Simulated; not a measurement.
**Ionisation energy and size from Mg to Ar**

How do ionisation energy and radius run along this set of elements? Each needs two runs, the species and its ion; the difference of their energies is the Δ-SCF value.

The numbers are computed with a radial shooting solver on a logarithmic mesh, Libxc functionals (non-relativistic Kohn-Sham, LDA (Slater exchange, Perdew-Wang correlation), spin-polarised, spherical densities, point nucleus; open shells are filled with parallel spins first), except any that are marked as measured or tabulated.

### 1 What is computed

```
species : Mg, Al, Si, P, S, Cl, Ar
runs    : 14, each species and its next ion
```

### 2 Mg, [Ne] 3s2

The run's settings:

```text
Z 12
configuration [Ne] 3s2
relativity non-relativistic
functional lda,pw
spin polarised
nucleus point
```

### 3 Mg⁺, [Ne] 3s1

The run's settings:

```text
Z 12
configuration [Ne] 3s1
relativity non-relativistic
functional lda,pw
spin polarised
nucleus point
```

### 4 Al, [Ne] 3s2 3p1

The run's settings:

```text
Z 13
configuration [Ne] 3s2 3p1
relativity non-relativistic
functional lda,pw
spin polarised
nucleus point
```

### 5 Al⁺, [Ne] 3s2

The run's settings:

```text
Z 13
configuration [Ne] 3s2
relativity non-relativistic
functional lda,pw
spin polarised
nucleus point
```

### 6 Si, [Ne] 3s2 3p2

The run's settings:

```text
Z 14
configuration [Ne] 3s2 3p2
relativity non-relativistic
functional lda,pw
spin polarised
nucleus point
```

### 7 Si⁺, [Ne] 3s2 3p1

The run's settings:

```text
Z 14
configuration [Ne] 3s2 3p1
relativity non-relativistic
functional lda,pw
spin polarised
nucleus point
```

### 8 P, [Ne] 3s2 3p3

The run's settings:

```text
Z 15
configuration [Ne] 3s2 3p3
relativity non-relativistic
functional lda,pw
spin polarised
nucleus point
```

### 9 P⁺, [Ne] 3s2 3p2

The run's settings:

```text
Z 15
configuration [Ne] 3s2 3p2
relativity non-relativistic
functional lda,pw
spin polarised
nucleus point
```

### 10 S, [Ne] 3s2 3p4

The run's settings:

```text
Z 16
configuration [Ne] 3s2 3p4
relativity non-relativistic
functional lda,pw
spin polarised
nucleus point
```

### 11 S⁺, [Ne] 3s2 3p3

The run's settings:

```text
Z 16
configuration [Ne] 3s2 3p3
relativity non-relativistic
functional lda,pw
spin polarised
nucleus point
```

### 12 Cl, [Ne] 3s2 3p5

The run's settings:

```text
Z 17
configuration [Ne] 3s2 3p5
relativity non-relativistic
functional lda,pw
spin polarised
nucleus point
```

### 13 Cl⁺, [Ne] 3s2 3p4

The run's settings:

```text
Z 17
configuration [Ne] 3s2 3p4
relativity non-relativistic
functional lda,pw
spin polarised
nucleus point
```

### 14 Ar, [Ar]

The run's settings:

```text
Z 18
configuration [Ar]
relativity non-relativistic
functional lda,pw
spin polarised
nucleus point
```

### 15 Ar⁺, [Ne] 3s2 3p5

The run's settings:

```text
Z 18
configuration [Ne] 3s2 3p5
relativity non-relativistic
functional lda,pw
spin polarised
nucleus point
```

What does the calculation give? Wanted: for each run, species; configuration; Δ-SCF; NIST; −ε(HOMO); its level; widest level; its <r>.

As calculated:

```tsv
species	configuration	Δ-SCF (eV)	NIST (eV)	−ε(HOMO) (eV)	its level	widest level	its <r> (bohr)
Mg	[Ne] 3s2	7.726	7.646 (exp.)	4.775	3s	3s	3.14
Al	[Ne] 3s2 3p1	5.998	5.986 (exp.)	3.021	3p	3p	3.39
Si	[Ne] 3s2 3p2	8.269	8.152 (exp.)	4.624	3p	3p	2.74
P	[Ne] 3s2 3p3	10.531	10.487 (exp.)	6.288	3p	3p	2.33
S	[Ne] 3s2 3p4	10.550	10.360 (exp.)	6.220	3p	3p	2.12
Cl	[Ne] 3s2 3p5	13.252	12.968 (exp.)	8.291	3p	3p	1.86
Ar	[Ar]	15.937	15.760 (exp.)	10.401	3p	3p	1.67
```

What this shows: Reference values: NIST Atomic Spectra Database (exp. measured, semi-emp. semi-empirical, theory a theoretical value adopted there). By these runs, which need not match the measured order, Ar holds its electron most tightly (15.937 eV) and Al least (5.998 eV); the widest outer orbital is the 3p of Al. The Δ-SCF values miss the measured or semi-empirical entries by +1.2 % in the signed mean; the largest miss is +2.2 % (Cl). Open shells are spherical and high-spin; term and fine-structure splittings are not resolved.

**Sources of the measured values.**

From NIST Atomic Spectra Database: ionisation energy of Mg 7.64624 eV; ionisation energy of Al 5.98577 eV; ionisation energy of Si 8.15168 eV; ionisation energy of P 10.4867 eV; ionisation energy of S 10.36 eV; ionisation energy of Cl 12.9676 eV; ionisation energy of Ar 15.7596 eV.

Cost: 14 timed runs behind this needed 0.07 to 0.11 s of wall time each (median 0.08 s), on one thread (processor not recorded).
